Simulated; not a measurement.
# WSeS: the cost of one run

Computed with an electronic-structure code (DFT PBE, scalar-relativistic, plane waves, PAW, unless a step's input says otherwise).

1 further run of the same task is left out (it didn't finish).

## (1) The starting structure

The structure is trigonal, space group P3m1 (No. 156). The conventional cell has a = 3.251 Å, b = 3.251 Å, c = 23.133 Å, α = 90.00°, β = 90.00°, γ = 120.00°. W (site symmetry 3m) is surrounded by 6 S at 2.43 Å. Around W (site symmetry 3m) lie 6 Se at 2.54 Å. Around Se (site symmetry 3m) lie 3 W at 2.54 Å. S (site symmetry 3m) has 3 W at 2.43 Å as nearest neighbours.

As a file:

```xyz
6
Lattice="3.2511 0.0000 0.0000 -1.6256 2.8156 0.0000 0.0000 0.0000 23.1330" Properties=species:S:1:pos:R:3 pbc="T T T"
W     0.0000    0.0000    3.2003
W     0.0000    1.8770   10.7228
Se    0.0000    0.0000   12.4271
Se    0.0000    0.0000    9.0182
S     0.0000    1.8770    1.6509
S     0.0000    1.8770    4.7498
```

At a tolerance of 0.02 Å it has space group P3m1 (No. 156); it has 35.29 Å³/atom, an uncorrected energy of -0.68 eV/atom over the elements.

## (2) Electronic structure at the relaxed geometry

File input.yaml:

```yaml
crystal:
  lattice:
    - [3.2511175727, 0.0, 0.0]
    - [-1.6255587863, 2.8155504086, 0.0]
    - [0.0, 0.0, 23.1330410976]
  atoms:
    - { symbol: W, position: [0.0, 0.0, 0.1383420231] }
    - { symbol: W, position: [0.3333333333, 0.6666666667, 0.4635255572] }
    - { symbol: Se, position: [0.0, 0.0, 0.5372033106] }
    - { symbol: Se, position: [0.0, 0.0, 0.3898425193] }
    - { symbol: S, position: [0.3333333333, 0.6666666667, 0.0713664495] }
    - { symbol: S, position: [0.3333333333, 0.6666666667, 0.2053241402] }
basis:
  ecutwfc: 420
kpoints:
  mp_grid: { grid: [12, 12, 2] }
  band_path:
    path:
      - [[0.0, 0.0, 0.0], [0.5, 0.0, 0.0], [0.33333333, 0.33333333, 0.0], [0.0, 0.0, 0.0], [0.0, 0.0, 0.5], [0.5, 0.0, 0.5], [0.33333333, 0.33333333, 0.5], [0.0, 0.0, 0.5]]
      - [[0.5, 0.0, 0.5], [0.5, 0.0, 0.0]]
      - [[0.33333333, 0.33333333, 0.5], [0.33333333, 0.33333333, 0.0]]
    npoints: 14
hamiltonian:
  xc: pbe
scf:
  occupations: { method: gaussian, width: 0.02 }
  n_extra_bands: 15
output:
  forces: true
  stress: true
  eigenvalues: true
  populations: true
  dos: { projected: true, de: 0.02, nscf_kmesh: { grid: [18, 18, 3] } }
  bader: true
  write_density: true
  write_potential: true
  elf: true
  volumetric_format: npy
```

Launch:

```console
$ dft run input.yaml --threads 1 --pin off --max-ram 2560MiB --backend cpu --events-out ev --progress --plain --runs-dir out
```

What time and memory should one allow on 1 thread of AMD EPYC 9R45 (Zen 5), shared host?

About 2 min, with a peak of 1 GiB.
